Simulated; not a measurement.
**C₂H₆FNO₂W: one molecule under many settings**

Aim: run C₂H₆FNO₂W under a spread of inputs, and see what each costs and gives.

Computed with an electronic-structure code, Gaussian basis. Level: the settings change from run to run.

**1. The geometry**

An earlier PBE0-D4 in a triple-zeta def2 set relaxation fixed the geometry. W takes a core potential in def2 sets; no spin-orbit term is included.

SMILES `C[N]=[W](=[O])([F])[O]C`, 13 atoms, charge 0, spin multiplicity 1.

Atoms are counted from 1 here; the program's logs count them from 0.

Bond lengths: C1–N2 1.420 Å, C1–H8 1.094 Å, C1–H9 1.095 Å, C1–H10 1.096 Å, N2–W3 1.744 Å, W3–O4 1.708 Å, W3–F5 1.877 Å, W3–O6 1.865 Å, O6–C7 1.406 Å, C7–H11 1.092 Å, C7–H12 1.093 Å, C7–H13 1.093 Å. Angles: N2–C1–H8 110.2°, N2–C1–H9 110.3°, N2–C1–H10 111.5°, H8–C1–H9 107.6°, H8–C1–H10 108.7°, H9–C1–H10 108.5°, C1–N2–W3 154.9°, N2–W3–O4 108.0°, N2–W3–F5 108.5°, N2–W3–O6 107.6°, O4–W3–F5 110.8°, O4–W3–O6 109.4°, F5–W3–O6 112.3°, W3–O6–C7 137.6°, O6–C7–H11 108.8°, O6–C7–H12 111.0°, O6–C7–H13 109.5°, H11–C7–H12 109.3° and more.

**2. rPW86-PBE/def2-mTZVPP**

This run has D4 dispersion, high accuracy.

The input, in.yaml:

```yaml
crystal:
  periodic: [false, false, false]
  atoms:
    - {symbol: C, position_ang: [0.741379, -2.010654, 0.947791]}
    - {symbol: N, position_ang: [0.754384, -0.630694, 0.615040]}
    - {symbol: W, position_ang: [0.376443, 1.054888, 0.854864]}
    - {symbol: O, position_ang: [-0.578864, 1.185776, 2.265023]}
    - {symbol: F, position_ang: [1.984742, 2.003528, 1.048798]}
    - {symbol: O, position_ang: [-0.611878, 1.628213, -0.619586]}
    - {symbol: C, position_ang: [-1.116800, 1.076374, -1.810640]}
    - {symbol: H, position_ang: [1.762870, -2.371036, 1.104355]}
    - {symbol: H, position_ang: [0.306304, -2.593651, 0.129902]}
    - {symbol: H, position_ang: [0.159897, -2.199689, 1.856869]}
    - {symbol: H, position_ang: [-0.908347, 1.764900, -2.632667]}
    - {symbol: H, position_ang: [-0.651266, 0.110010, -2.022943]}
    - {symbol: H, position_ang: [-2.198365, 0.947233, -1.722107]}
basis:
  gaussian: {orbitals: def2-mTZVPP}
hamiltonian: {xc: {name: rPW86-PBE}, dispersion: d4}
accuracy: high
output: {forces: true}
```

On the command line:

```
> dft run in.yaml --threads 2 --pin off --events-out ev --progress --plain --max-ram 32768MiB --backend cpu
```

What it wrote:

```text
Functional definition: rPW86-PBE
  name "rPW86-PBE"
  cite "Murray, Lee & Langreth, J. Chem. Theory Comput. 5, 2754 (2009) doi:10.1021/ct900365q"
  cite "Perdew, Burke & Ernzerhof, Phys. Rev. Lett. 77, 3865 (1996) doi:10.1103/PhysRevLett.77.3865"
  parent pbe
  exchange = rpw86_x
  correlation = pbe_c
4204 factors; integrals over basis functions are off by at most 2.7e-8 eV
mean field evaluation 1: about -12296.1381 eV, gradient 1.4e2 eV
mean field evaluation 2: about -11955.8865 eV, gradient 3.8e2 eV
mean field evaluation 4: about -12319.6844 eV, gradient 8.3e1 eV
mean field evaluation 8: about -12330.8719 eV, gradient 5.8e0 eV
mean field evaluation 16: about -12330.9215 eV, gradient 2.5e-3 eV
mean field -12330.92153060 eV, -453.1530080507 hartree, gradient 3.3e-8 eV, S^2 0.000000; 0 other end points of the search recorded, 0 dependent functions left out
the calculation of the forces begins
reference -12330.92154762 eV, -453.1530086761 hartree; 32, 32 occupied and 168, 168 virtual orbitals, 4204 factors
Total energy: -12331.26341036 eV, -453.1655719001 hartree
Atom 0 at     0.741379    -2.010654     0.947791 Å, force    -0.038726    -0.236228     0.105883 eV/Å
Atom 1 at     0.754384    -0.630694     0.615040 Å, force     0.463576    -1.321720    -0.439207 eV/Å
Atom 2 at     0.376443     1.054888     0.854864 Å, force     0.516430     0.604427    -0.713405 eV/Å
Atom 3 at    -0.578864     1.185776     2.265023 Å, force    -1.297476     0.165613     1.899042 eV/Å
Atom 4 at     1.984742     2.003528     1.048798 Å, force     1.128601     0.651079     0.160726 eV/Å
Atom 5 at    -0.611878     1.628213    -0.619586 Å, force    -0.460587     0.735624    -0.353024 eV/Å
Atom 6 at    -1.116800     1.076374    -1.810640 Å, force    -0.218009    -0.234447    -0.508273 eV/Å
Atom 7 at     1.762870    -2.371036     1.104355 Å, force     0.167854    -0.086781     0.031853 eV/Å
Atom 8 at     0.306304    -2.593651     0.129902 Å, force    -0.070299    -0.120982    -0.126271 eV/Å
Atom 9 at     0.159897    -2.199689     1.856869 Å, force    -0.097663    -0.067358     0.160352 eV/Å
Atom 10 at    -0.908347     1.764900    -2.632667 Å, force     0.027380     0.111966    -0.155002 eV/Å
Atom 11 at    -0.651266     0.110010    -2.022943 Å, force     0.075268    -0.171314    -0.051787 eV/Å
Atom 12 at    -2.198365     0.947233    -1.722107 Å, force    -0.196350    -0.029878    -0.010887 eV/Å
Dipole moment:    -0.128952    -0.471693    -0.638491 e Å
```

It took 35 s on 2 threads of AMD EPYC 7R13, shared host; peak memory 1.4 GiB.

Largest force 2.306 eV/Å, dipole 3.86 D.

**3. r2SCAN/def2-SVP**

Options: finite nuclei, high accuracy.

in.yaml, as its differences from that of step 2:

```diff
@@ -17,5 +17,4 @@
 basis:
-  gaussian: {orbitals: def2-mTZVPP}
-hamiltonian: {xc: {name: rPW86-PBE}, dispersion: d4}
+  gaussian: {orbitals: def2-SVP, nuclear_model: gaussian}
+hamiltonian: {xc: {name: r2SCAN}}
 accuracy: high
-output: {forces: true}
```

The command is unchanged.

What it wrote:

```text
Functional definition: r2SCAN
  name "r2SCAN"
  cite "Furness, Kaplan, Ning, Perdew & Sun, J. Phys. Chem. Lett. 11, 8208 (2020) doi:10.1021/acs.jpclett.0c02405"
  cite "Furness, Kaplan, Ning, Perdew & Sun, J. Phys. Chem. Lett. 11, 9248 (2020) doi:10.1021/acs.jpclett.0c03077"
  parent r2scan
  parameter k0 = 0.174
  parameter k1 = 0.065
  parameter a1 = 4.9479
  exchange = r2scan_x(k0 = k0, k1 = k1, a1 = a1)
  correlation = r2scan_c
3496 factors; integrals over basis functions are off by at most 2.5e-8 eV
mean field evaluation 1: about -12268.4283 eV, gradient 1.1e2 eV
mean field evaluation 2: about -12034.2069 eV, gradient 3.1e2 eV
mean field evaluation 4: about -12287.8817 eV, gradient 4.0e1 eV
mean field evaluation 8: about -12290.8336 eV, gradient 1.7e0 eV
mean field evaluation 16: about -12290.8405 eV, gradient 2.1e-3 eV
mean field -12290.84053451 eV, -451.6800586122 hartree, gradient 2.3e-8 eV, S^2 0.000000; 0 other end points of the search recorded, 0 dependent functions left out
reference -12290.84053599 eV, -451.6800586669 hartree; 32, 32 occupied and 114, 114 virtual orbitals, 3496 factors
Total energy: -12290.84053599 eV, -451.6800586669 hartree
```

It took 14 s on 2 threads of AMD EPYC 7R13, shared host; peak memory 0.77 GiB.

**4. wB97X/x2c-TZVPPall**

Set apart from the defaults: a grid of angular degree 23, the search for lower states set to off.

in.yaml, as its differences from that of step 3:

```diff
@@ -17,4 +17,5 @@
 basis:
-  gaussian: {orbitals: def2-SVP, nuclear_model: gaussian}
-hamiltonian: {xc: {name: r2SCAN}}
-accuracy: high
+  gaussian: {orbitals: x2c-TZVPPall, final_grid: {core_spheres: 8, valence_spheres: 7, degree: 23}}
+hamiltonian: {xc: {name: wB97X}}
+scf: {lower_state_search: off}
+output: {forces: true}
```

On the command line:

```
> dft run in.yaml --threads 2 --pin off --events-out ev --progress --plain --max-ram 32768MiB --backend cuda --devices 0, --max-vram 18GiB
```

What it wrote:

```text
Functional definition: wB97X
  name "wB97X"
  cite "Chai & Head-Gordon, J. Chem. Phys. 128, 084106 (2008) doi:10.1063/1.2834918"
  cite "Becke, J. Chem. Phys. 107, 8554 (1997) doi:10.1063/1.475007"
  parameter omega = 0.3/bohr
  parameter cx = 0.157706
  parameter cx1 = 0.726479
  parameter cx2 = 1.04760
  parameter cx3 = -5.70635
  parameter cx4 = 13.2794
  parameter css1 = -4.33879
  parameter css2 = 18.2308
  parameter css3 = -31.7430
  parameter css4 = 17.2901
  parameter cos1 = 2.37031
  parameter cos2 = -11.3995
  parameter cos3 = 6.58405
  parameter cos4 = -3.78132
  # The coefficients of nought are those of the uniform gas.
  exchange = spin_sum(e_x_unif_sr(omega)*poly(b97_u_x, 1 - cx, cx1, cx2, cx3, cx4)) + cx*exact_x_sr(omega)
      + exact_x_lr(omega)
  correlation = spin_sum(e_c_pw_same_spin*poly(b97_u_same, 1, css1, css2, css3, css4))
      + integral(e_c_pw_opposite_spin*poly(b97_u_opposite, 1, cos1, cos2, cos3, cos4))
these checks for a lower state are left out or cut short: stability, starts, cluster_reference, orbital_swaps, neighbouring_geometries, increment
2231 factors; their error is unknown
412 factors; integrals over basis functions are off by at most 5.3e-5 eV
mean field evaluation 1: about -449834.6951 eV, gradient 1.1e2 eV
mean field evaluation 2: about -449753.9698 eV, gradient 2.7e2 eV
mean field evaluation 4: about -449853.7407 eV, gradient 1.5e1 eV
mean field evaluation 8: about -449854.0474 eV, gradient 6.0e-1 eV
mean field evaluation 16: about -449854.4087 eV, gradient 5.2e-3 eV
mean field -449854.40873567 eV, -16531.8445987658 hartree, gradient 3.9e-6 eV, S^2 0.000000; 0 other end points of the search recorded, 0 dependent functions left out
the calculation of the forces begins
reference -449854.40868127 eV, -16531.8445967666 hartree; 62, 62 occupied and 305, 305 virtual orbitals, 2231 factors
Total energy: -449854.40868127 eV, -16531.8445967666 hartree
Relativity: scalar
Atom 0 at     0.741379    -2.010654     0.947791 Å, force     0.007611    -0.372676     0.077038 eV/Å
Atom 1 at     0.754384    -0.630694     0.615040 Å, force    -0.107222     0.949117     0.007588 eV/Å
Atom 2 at     0.376443     1.054888     0.854864 Å, force    -0.207330    -0.692463     0.241437 eV/Å
Atom 3 at    -0.578864     1.185776     2.265023 Å, force     0.311720     0.036211    -0.435196 eV/Å
Atom 4 at     1.984742     2.003528     1.048798 Å, force    -0.130242    -0.013865    -0.028030 eV/Å
Atom 5 at    -0.611878     1.628213    -0.619586 Å, force     0.195938     0.050495     0.327425 eV/Å
Atom 6 at    -1.116800     1.076374    -1.810640 Å, force    -0.098711    -0.054690    -0.268999 eV/Å
Atom 7 at     1.762870    -2.371036     1.104355 Å, force    -0.089622     0.022041    -0.017505 eV/Å
Atom 8 at     0.306304    -2.593651     0.129902 Å, force     0.028509     0.046332     0.068171 eV/Å
Atom 9 at     0.159897    -2.199689     1.856869 Å, force     0.049941     0.022983    -0.062477 eV/Å
Atom 10 at    -0.908347     1.764900    -2.632667 Å, force    -0.025453    -0.049828     0.049904 eV/Å
Atom 11 at    -0.651266     0.110010    -2.022943 Å, force    -0.010356     0.045316     0.033132 eV/Å
Atom 12 at    -2.198365     0.947233    -1.722107 Å, force     0.075218     0.011027     0.007510 eV/Å
Dipole moment:    -0.115011    -0.452197    -0.665702 e Å
Checks for a lower state left out: stability, starts, cluster_reference, orbital_swaps, neighbouring_geometries, increment
```

It took 20 s on 1 × H100 (card shared with other runs) with 2 threads of AMD EPYC 7R13, shared host; peak host memory 1.1 GiB.

Largest force 0.955 eV/Å, dipole 3.90 D.

**5. PBE-QIDH/def2-TZVPD**

in.yaml, as its differences from that of step 4:

```diff
@@ -17,5 +17,3 @@
 basis:
-  gaussian: {orbitals: x2c-TZVPPall, final_grid: {core_spheres: 8, valence_spheres: 7, degree: 23}}
-hamiltonian: {xc: {name: wB97X}}
-scf: {lower_state_search: off}
-output: {forces: true}
+  gaussian: {orbitals: def2-TZVPD}
+hamiltonian: {xc: {name: PBE-QIDH}}
```

The command is unchanged.

What it wrote:

```text
Functional definition: PBE-QIDH
  name "PBE-QIDH"
  cite "Brémond, Sancho-García, Pérez-Jiménez & Adamo, J. Chem. Phys. 141, 031101 (2014) doi:10.1063/1.4890314"
  cite "Perdew, Burke & Ernzerhof, Phys. Rev. Lett. 77, 3865 (1996) doi:10.1103/PhysRevLett.77.3865"
  parameter a = 3^(-1/3)
  parameter c = 1/3
  exchange = (1 - a)*pbe_x + a*exact_x
  correlation = (1 - c)*pbe_c + c*(mp2_os + mp2_ss)
2296 factors; integrals over basis functions are off by at most 9.4e-4 eV
mean field evaluation 1: about -12259.0081 eV, gradient 9.0e1 eV
mean field evaluation 2: about -12259.1821 eV, gradient 9.0e1 eV
mean field evaluation 4: about -12272.8238 eV, gradient 2.0e1 eV
mean field evaluation 8: about -12273.5217 eV, gradient 9.5e-1 eV
mean field evaluation 16: about -12273.5504 eV, gradient 2.6e-3 eV
mean field -12273.55041400 eV, -451.0446584031 hartree, gradient 8.3e-6 eV, S^2 0.000000; 0 other end points of the search recorded, 0 dependent functions left out
6 core orbitals not correlated: weight in the atoms' cores, before any rotation towards them, 1.000 or more for the frozen orbitals, at most 0.000 for the correlated occupied ones
reference -12273.55043605 eV, -451.0446592135 hartree; 26, 26 occupied and 296, 296 virtual orbitals, 2296 factors
second order -53.68734484 eV of doubles, -0.00000000 eV of singles
Total energy: -12291.44621766 eV, -451.7023170575 hartree
```

It took 20 s on 1 × H100 (card shared with other runs) with 2 threads of AMD EPYC 7R13, shared host; peak host memory 1.6 GiB.

**6. CCSD/def2-SVPD**

Set apart from the defaults: unrestricted orbitals, correlated electrons set to outside_noble_gas.

in.yaml, as its differences from that of step 5:

```diff
@@ -17,3 +17,5 @@
 basis:
-  gaussian: {orbitals: def2-TZVPD}
-hamiltonian: {xc: {name: PBE-QIDH}}
+  gaussian: {orbitals: def2-SVPD}
+magnetization: {spin_polarized: true, initial_magnetization: 0}
+hamiltonian: {xc: {name: HF}}
+correlation: {method: ccsd, electrons: outside_noble_gas}
```

The command is unchanged.

What it wrote:

```text
Functional definition: HF
  name "HF"
  cite "Fock, Z. Phys. 61, 126 (1930) doi:10.1007/BF01340294"
  parent pbe
  exchange = exact_x
  correlation = 0
2056 factors; integrals over basis functions are off by at most 9.8e-4 eV
mean field evaluation 1: about -12207.8284 eV, gradient 5.4e1 eV
mean field evaluation 2: about -12208.0274 eV, gradient 5.4e1 eV
mean field evaluation 4: about -12219.0974 eV, gradient 7.6e0 eV
mean field evaluation 8: about -12219.3817 eV, gradient 8.5e-1 eV
mean field evaluation 16: about -12219.3869 eV, gradient 2.6e-6 eV
mean field evaluation 32: about -12219.3708 eV, gradient 3.3e-1 eV
mean field evaluation 64: about -12215.3470 eV, gradient 7.6e0 eV
mean field evaluation 96: about -12214.3112 eV, gradient 1.1e1 eV
mean field -12219.38686903 eV, -449.0541848391 hartree, gradient 3.0e-6 eV, S^2 0.000000; 2 other end points of the search recorded, 0 dependent functions left out
10 core orbitals not correlated: weight in the atoms' cores, before any rotation towards them, 0.983 or more for the frozen orbitals, at most 0.012 for the correlated occupied ones
reference -12219.38686903 eV, -449.0541848391 hartree; 22, 22 occupied and 180, 180 virtual orbitals, 2056 factors
second order -35.98465904 eV of doubles, -0.00000000 eV of singles
cycle   1  -33.49039282 eV  change     2.5e0 eV  update   2.8e-1
cycle   2  -35.12351208 eV  change    -1.6e0 eV  update   1.6e-1
cycle   3  -35.46299716 eV  change   -3.4e-1 eV  update   3.9e-2
cycle   4  -35.50870560 eV  change   -4.6e-2 eV  update   1.4e-2
cycle   5  -35.49938468 eV  change    9.3e-3 eV  update   4.5e-3
cycle   6  -35.49837474 eV  change    1.0e-3 eV  update   2.0e-3
cycle   7  -35.49815317 eV  change    2.2e-4 eV  update   7.5e-4
cycle   8  -35.49776307 eV  change    3.9e-4 eV  update   4.5e-4
cycle   9  -35.49798308 eV  change   -2.2e-4 eV  update   1.6e-4
cycle  10  -35.49816193 eV  change   -1.8e-4 eV  update   1.0e-4
cycle  11  -35.49801526 eV  change    1.5e-4 eV  update   3.9e-5
cycle  12  -35.49797726 eV  change    3.8e-5 eV  update   2.0e-5
Total energy: -12254.88484630 eV, -450.3587114421 hartree
```

It took 55 s on 1 × H100 (card shared with other runs) with 2 threads of AMD EPYC 7R13, shared host; peak host memory 1.2 GiB.

⟨S²⟩ 0.000, T1 0.021.

[end of part 1 of 2]
